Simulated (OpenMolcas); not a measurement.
# Fe⁴⁺ among point charges: CASSCF and CASPT2 levels and susceptibility

How does a field of 5 point charges split the states of Fe⁴⁺, and what χT follows?

Method: state-averaged CASSCF and CASPT2, spin-orbit coupling by RASSI with atomic mean-field integrals. Code: OpenMolcas 26.06.

### 1 The system

| Property | Result |
| --- | --- |
| Species | Fe⁴⁺ (iron, Z = 26, 22 electrons) |
| Basis | ANO-RCC-VTZP [6s5p3d2f1g], 59 functions |
| Scalar Hamiltonian | DKH2, point nucleus |
| Inactive shells | 1s 2s 2p 3s 3p |
| Active space | 4 electrons in 5 orbitals (3d) |
| Some configurations of this space | 3d4 |
| Orbitals | optimised for each spin and parity, averaged over all roots |

Outer shells as boxes (Hund's rule):

3d4
```
3d [↑ ][↑ ][↑ ][↑ ][  ]
```

The ion sits among 5 point charges of -1.5 e arranged as a square pyramid (C4v), 1.76 Å from the ion, with the axial distance 1.918 Å.

Each step is its own input file, run in one work folder so that later steps find the files of earlier ones. Labels, J, g values, rates, χT and fits are worked out afterwards by a script from the matrices that RASSI stores.

### 2 One- and two-electron integrals

a.inp reads:

```
&GATEWAY
Coord
1

Fe 0.0 0.0 0.0
Basis=ANO-RCC-VTZP
Group=NoSym
NoMove
AngMom=0.0 0.0 0.0
AMFI
XField
5 Angstrom 0
1.760000 0.000000 0.000000 -1.500000
0.000000 1.760000 0.000000 -1.500000
-1.760000 0.000000 0.000000 -1.500000
0.000000 -1.760000 0.000000 -1.500000
0.000000 0.000000 1.918400 -1.500000
&SEWARD
```

What it wrote:

```text
Basis set label: FE.ANO-RCC...6S5P3D2F1G.

      Electronic valence basis set:
      ------------------
      Associated Effective Charge  26.000000 au
      Associated Actual Charge     26.000000 au
      Nuclear Model: Point charge

      Shell  nPrim  nBasis  Cartesian Spherical Contaminant
         s      21       6        X
         p      15       5        X
         d      10       3                 X
         f       6       2                 X
         g       4       1                 X
                  Relativistic Douglas-Kroll-Hess integrals:
                    - DKH order of Hamiltonian: 2
                    - DKH order of Properties : 0
                  Atomic mean-field integrals
```

### 3 Reference wave functions, quintets, 5 roots

a.inp reads:

```
&RASSCF
FileOrb=start.orb
Symmetry=1
Spin=5
nActEl=4 0 0
Inactive=9
Ras2=5
CIRoot=5 5 1
SDav=5
CIMx=300
Iter=120 100
PrWF=0.3
OrbListing=Nothing
MaxOrb=0
>>> COPY $Project.JobIph JOB001
```

start.orb holds the contracted functions of the basis, ordered by shell, or the orbitals of the step before.

What it wrote, shortened:

```text
[...]
      Number of active orbitals                  5
[...]
      Spin quantum number                      2.0
[...]
      Active orbitals                            5
[...]
      Number of CSFs                             5
      Number of root(s) required                 5
[...]
      Convergence after  9 iterations
[...]
      Natural orbitals and occupation numbers for root  1
      sym 1:   0.000000   1.000000   1.000000   1.000000   1.000000
      Natural orbitals and occupation numbers for root  2
      sym 1:   0.000000   1.000000   1.000000   1.000000   1.000000
      Natural orbitals and occupation numbers for root  3
      sym 1:   1.000000   1.000000  -0.000000   1.000000   1.000000
::    RASSCF root number  1 Total energy:  -1276.40346339
::    RASSCF root number  2 Total energy:  -1276.39032823
::    RASSCF root number  3 Total energy:  -1276.37181827
::    RASSCF root number  4 Total energy:  -1276.37180894
::    RASSCF root number  5 Total energy:  -1276.37180894
```

### 4 CASSCF: triplets, 45 roots

a.inp reads:

```
&RASSCF
FileOrb=start.orb
Symmetry=1
Spin=3
nActEl=4 0 0
Inactive=9
Ras2=5
CIRoot=45 45 1
SDav=45
CIMx=300
Iter=120 100
PrWF=0.3
OrbListing=Nothing
MaxOrb=0
>>> COPY $Project.JobIph JOB002
```

What it wrote, shortened:

```text
[...]
      Number of active orbitals                  5
[...]
      Spin quantum number                      1.0
[...]
      Active orbitals                            5
[...]
      Number of CSFs                            45
      Number of root(s) required                45
[...]
      Convergence after  7 iterations
[...]
      Natural orbitals and occupation numbers for root  1
      sym 1:   1.004090   0.973580   0.096311   1.281780   0.644238
      Natural orbitals and occupation numbers for root  2
      sym 1:   1.004090   1.281780   0.096311   0.973580   0.644238
      Natural orbitals and occupation numbers for root  3
      sym 1:   1.036819   0.960562   0.093271   0.960562   0.948785
::    RASSCF root number  1 Total energy:  -1276.27544740
::    RASSCF root number  2 Total energy:  -1276.27544740
::    RASSCF root number  3 Total energy:  -1276.27532645
[...]
::    RASSCF root number 27 Total energy:  -1276.22342661
::    RASSCF root number 28 Total energy:  -1276.22202220
::    RASSCF root number 29 Total energy:  -1276.21807418
::    RASSCF root number 30 Total energy:  -1276.21807418
```

### 5 Reference wave functions, singlets, 50 roots

a.inp reads:

```
&RASSCF
FileOrb=start.orb
Symmetry=1
Spin=1
nActEl=4 0 0
Inactive=9
Ras2=5
CIRoot=50 50 1
SDav=50
CIMx=300
Iter=120 100
PrWF=0.3
OrbListing=Nothing
MaxOrb=0
>>> COPY $Project.JobIph JOB003
```

What it wrote, shortened:

```text
[...]
      Number of active orbitals                  5
[...]
      Spin quantum number                      0.0
[...]
      Active orbitals                            5
[...]
      Number of CSFs                            50
      Number of root(s) required                50
[...]
      Convergence after  7 iterations
[...]
      Natural orbitals and occupation numbers for root  1
      sym 1:   0.615558   0.779142   0.159446   1.222927   1.222927
      Natural orbitals and occupation numbers for root  2
      sym 1:   0.968637   1.019893   0.075537   1.287372   0.648561
      Natural orbitals and occupation numbers for root  3
      sym 1:   0.648561   1.019893   0.075537   0.968637   1.287372
::    RASSCF root number  1 Total energy:  -1276.21876089
::    RASSCF root number  2 Total energy:  -1276.21813560
::    RASSCF root number  3 Total energy:  -1276.21813560
[...]
::    RASSCF root number 27 Total energy:  -1276.14523160
::    RASSCF root number 28 Total energy:  -1276.14015328
::    RASSCF root number 29 Total energy:  -1276.12069467
::    RASSCF root number 30 Total energy:  -1276.11611358
```

### 6 State interaction with spin-orbit coupling

a.inp reads:

```
&RASSI
NrOfJobIphs=3 5 45 50
1 2 3 4 5
1 2 3 4 5 6 7 8 9 10 11 12 13 14 15 16 17 18 19 20 21 22 23 24 25 26 27
28 29 30 31 32 33 34 35 36 37 38 39 40 41 42 43 44 45
1 2 3 4 5 6 7 8 9 10 11 12 13 14 15 16 17 18 19 20 21 22 23 24 25 26 27
28 29 30 31 32 33 34 35 36 37 38 39 40 41 42 43 44 45 46 47 48 49 50
IphNames
JOB001
JOB002
JOB003
EJob
SpinOrbit
DIPRint=1.0
SOCoupling=1000.0
Subsets=2
Property=9
'ANGMOM' 1 'ANGMOM' 2 'ANGMOM' 3 'MLTPL  1' 1 'MLTPL  1' 2 'MLTPL  1' 3
'AMFI' 1 'AMFI' 2 'AMFI' 3
SOProperty=3
'ANGMOM' 1 'ANGMOM' 2 'ANGMOM' 3
```

What it wrote:

```text
SPIN-FREE ENERGIES:
  (Shifted by EMIN (a.u.) =      -1276.4034633913)

 SF State       Relative EMIN(au)   Rel lowest level(eV)    D:o, cm**(-1)      L_eff

     1             0.0000000000        0.0000000000              0.0000         2.0
     2             0.0131351605        0.3574259256           2882.8345         2.0
     3             0.0316451232        0.8611076696           6945.3017         2.0
     4             0.0316544538        0.8613615689           6947.3496         2.0
     5             0.0316544538        0.8613615689           6947.3496         2.0
     6             0.1280159882        3.4834925001          28096.2618         4.7
     7             0.1280159882        3.4834925001          28096.2618         4.7
     8             0.1281369432        3.4867838546          28122.8084         4.8
     9             0.1298327717        3.5329296992          28494.9997         4.7
    10             0.1367652215        3.7215712681          30016.4966         4.8
    11             0.1390497777        3.7837372072          30517.8987         4.8
    12             0.1390497777        3.7837372072          30517.8987         4.8
    13             0.1402493868        3.8163802354          30781.1825         4.9
    14             0.1422205960        3.8700195710          31213.8129         4.8
    15             0.1474927034        4.0134809199          32370.9067         3.2
    16             0.1474927034        4.0134809199          32370.9067         3.2
    17             0.1501975350        4.0870831379          32964.5486         1.8
    18             0.1521951327        4.1414405419          33402.9707         4.2
    19             0.1521951327        4.1414405419          33402.9707         4.2
    20             0.1545332594        4.2050642105          33916.1301         3.1
    21             0.1560699325        4.2468792143          34253.3909         3.1
    22             0.1585562953        4.3145365941          34799.0845         3.1
    23             0.1585562953        4.3145365941          34799.0845         3.1
    24             0.1653511475        4.4994339419          36290.3822         3.4
    25             0.1686971867        4.5904843056          37024.7529         3.6
    26             0.1686971867        4.5904843056          37024.7529         3.6
    27             0.1692497157        4.6055193867          37146.0190         4.0
    28             0.1724335177        4.6921550517          37844.7827         3.6
    29             0.1724335177        4.6921550517          37844.7827         3.6
    30             0.1727741056        4.7014229211          37919.5331         4.0
    31             0.1757015569        4.7810829296          38562.0344         4.1
    32             0.1800367776        4.8990502948          39513.5054         3.8
    33             0.1814411951        4.9372664415          39821.7394         3.8
    51             0.1847024968        5.0260109801          40537.5124         5.9
    52             0.1853277936        5.0430261729          40674.7492         5.9
    53             0.1853277936        5.0430261729          40674.7492         5.9
    34             0.1853892161        5.0446975648          40688.2299         3.8
    35             0.1853892161        5.0446975648          40688.2299         3.8
    54             0.1862937279        5.0693105851          40886.7473         5.9
    55             0.1981019166        5.3906277679          43478.3451         5.3
Eigenvalues of complex Hamiltonian:
   -----------------------------------
  (Shifted by EMIN (a.u.) =      -1276.4034633913)

 SO State       Relative EMIN(au)   Rel lowest level(eV)    D:o, cm**(-1)     J-value

     1            -0.0006876986        0.0000000000              0.0000         1.5
     2            -0.0006865387        0.0000315620              0.2546         1.5
     3            -0.0003163917        0.0101037755             81.4924         2.1
     4            -0.0003163917        0.0101037755             81.4924         2.1
     5            -0.0001879995        0.0135975036            109.6713         2.3
     6             0.0128923347        0.3695315316           2980.4728         2.2
     7             0.0130261741        0.3731734852           3009.8471         2.1
     8             0.0130261741        0.3731734852           3009.8471         2.1
     9             0.0134124156        0.3836836525           3094.6174         1.5
    10             0.0134139589        0.3837256488           3094.9561         1.5
    11             0.0284926870        0.7940387427           6404.3544         1.2
    12             0.0286891235        0.7993840531           6447.4672         1.1
    13             0.0286891235        0.7993840531           6447.4672         1.1
    14             0.0303086175        0.8434527287           6802.9050         1.6
    15             0.0303303712        0.8440446767           6807.6794         1.6
    16             0.0308803446        0.8590102163           6928.3846         2.5
    17             0.0308803446        0.8590102163           6928.3846         2.5
    18             0.0309745350        0.8615732667           6949.0570         2.8
    19             0.0328309427        0.9120886939           7356.4914         2.3
    20             0.0328309427        0.9120886939           7356.4914         2.3
    21             0.0334056477        0.9277272132           7482.6246         3.3
    22             0.0334297732        0.9283837016           7487.9195         3.3
    23             0.0337455797        0.9369772352           7557.2311         3.8
    24             0.0337455797        0.9369772352           7557.2311         3.8
    25             0.0338494483        0.9398036429           7580.0276         4.0
    26             0.1269724321        3.4738091249          28018.1601         3.5
    27             0.1271396241        3.4783586507          28054.8545         3.7
    28             0.1271606669        3.4789312533          28059.4729         3.6
    29             0.1271606669        3.4789312533          28059.4729         3.6
    30             0.1275350035        3.4891174710          28141.6303         4.3
    31             0.1277732405        3.4956002292          28193.9172         4.3
    32             0.1280707500        3.5036958770          28259.2130         4.8
    33             0.1280707500        3.5036958770          28259.2130         4.8
    34             0.1283290602        3.5107248539          28315.9056         5.3
    35             0.1296172107        3.5457772155          28598.6219         4.5
    36             0.1296172107        3.5457772155          28598.6219         4.5
    37             0.1300325429        3.5570789798          28689.7768         4.8
    38             0.1360382897        3.7205036754          30007.8859         3.2
    39             0.1360382897        3.7205036754          30007.8859         3.2
    40             0.1364206361        3.7309078524          30091.8012         3.3
    41             0.1378967044        3.7710737172          30415.7608         3.7
Weights of the five most important spin-orbit-free states for each spin-orbit state.

 SO State  Total energy (au)           Spin-free states, spin, and weights
 -------------------------------------------------------------------------------------------------------
    1        -0.000688       1 2.0  0.9630    2 2.0  0.0347    4 2.0  0.0006    5 2.0  0.0006   15 1.0  0.0003
    2        -0.000687       1 2.0  0.9631    2 2.0  0.0346    5 2.0  0.0006    4 2.0  0.0006   15 1.0  0.0003
    3        -0.000316       1 2.0  0.9878    2 2.0  0.0094    5 2.0  0.0017    4 2.0  0.0003   16 1.0  0.0002
    4        -0.000316       1 2.0  0.9878    2 2.0  0.0094    4 2.0  0.0017    5 2.0  0.0003   15 1.0  0.0002
    5        -0.000188       1 2.0  0.9970    5 2.0  0.0011    4 2.0  0.0011   21 1.0  0.0002   15 1.0  0.0001
    6         0.012892       2 2.0  0.9929    4 2.0  0.0031    5 2.0  0.0031   20 1.0  0.0003   23 1.0  0.0001
    7         0.013026       2 2.0  0.9844    1 2.0  0.0096    5 2.0  0.0025    4 2.0  0.0025   20 1.0  0.0002
    8         0.013026       2 2.0  0.9844    1 2.0  0.0096    4 2.0  0.0025    5 2.0  0.0025   20 1.0  0.0002
    9         0.013412       2 2.0  0.9618    1 2.0  0.0352    5 2.0  0.0009    4 2.0  0.0009   23 1.0  0.0004
   10         0.013414       2 2.0  0.9620    1 2.0  0.0352    5 2.0  0.0008    4 2.0  0.0008   23 1.0  0.0004
   11         0.028493       3 2.0  0.4455    4 2.0  0.2753    5 2.0  0.2753    2 2.0  0.0017   17 1.0  0.0010
   12         0.028689       3 2.0  0.4090    5 2.0  0.3401    4 2.0  0.2483   17 1.0  0.0009    2 2.0  0.0008
```

These steps took 32 s in all on 1 thread, shared host.

States without spin-orbit coupling:

| state | degeneracy | E (cm-1) | free-ion L (%) |
| --- | --- | --- | --- |
| quintet | 1 | 0 | D (100) |
| quintet | 1 | 2883 | D (100) |
| quintet | 1 | 6945 | D (100) |
| quintet | 2 | 6947 | D (100) |
| triplet | 2 | 28096 | H (82) |
| triplet | 1 | 28123 | H (85) |
| triplet | 1 | 28495 | H (83) |
| triplet | 1 | 30016 | H (82) |
| triplet | 2 | 30518 | H (86) |
| triplet | 1 | 30781 | H (93) |
| triplet | 1 | 31214 | H (89) |
| triplet | 2 | 32371 | P (44) |
| triplet | 1 | 32965 | P (83) |
| triplet | 2 | 33403 | H (58) |
| triplet | 1 | 33916 | F (89) |
| triplet | 1 | 34253 | F (88) |
| triplet | 2 | 34799 | F (75) |
| triplet | 1 | 36290 | F (67) |
| triplet | 2 | 37025 | G (40) |
| triplet | 1 | 37146 | G (84) |
| triplet | 2 | 37845 | G (63) |
| triplet | 1 | 37920 | G (83) |
| triplet | 1 | 38562 | G (91) |
| triplet | 1 | 39514 | G (57) |

With spin-orbit coupling:

```csv
E (cm-1),Degeneracy,2S+1,g
0.0,1,5,
0.3,1,5,
81.5,2,5,0.00 0.00 3.23
109.7,1,5,
2980,1,5,
3010,2,5,0.00 0.00 4.78
3095,1,5,
3095,1,5,
6404,1,5,
6447,2,5,0.00 0.00 4.47
6803,1,5,
6808,1,5,
6928,2,5,0.00 0.00 4.09
6949,1,5,
7356,2,5,0.00 0.00 10.00
7483,1,5,
7488,1,5,
7557,2,5,0.00 0.00 3.43
7580,1,5,
28018,1,3,
28055,1,3,
28059,2,3,0.00 0.00 2.07
28142,1,3,
28194,1,3,
```

The table of states holds 24 of 76 computed; the rest, higher up, is left out. Principal g values are given for doublets only; a zero marks a field direction without first-order Zeeman splitting.

Powder χT (cm³ K/mol): 1.37 at 2 K, 1.42 at 5 K, 1.50 at 10 K, 1.67 at 20 K, 2.06 at 50 K, 2.35 at 100 K, 2.46 at 150 K, 2.52 at 200 K, 2.56 at 250 K, 2.59 at 300 K.

(Continued in part 2 of 2.)
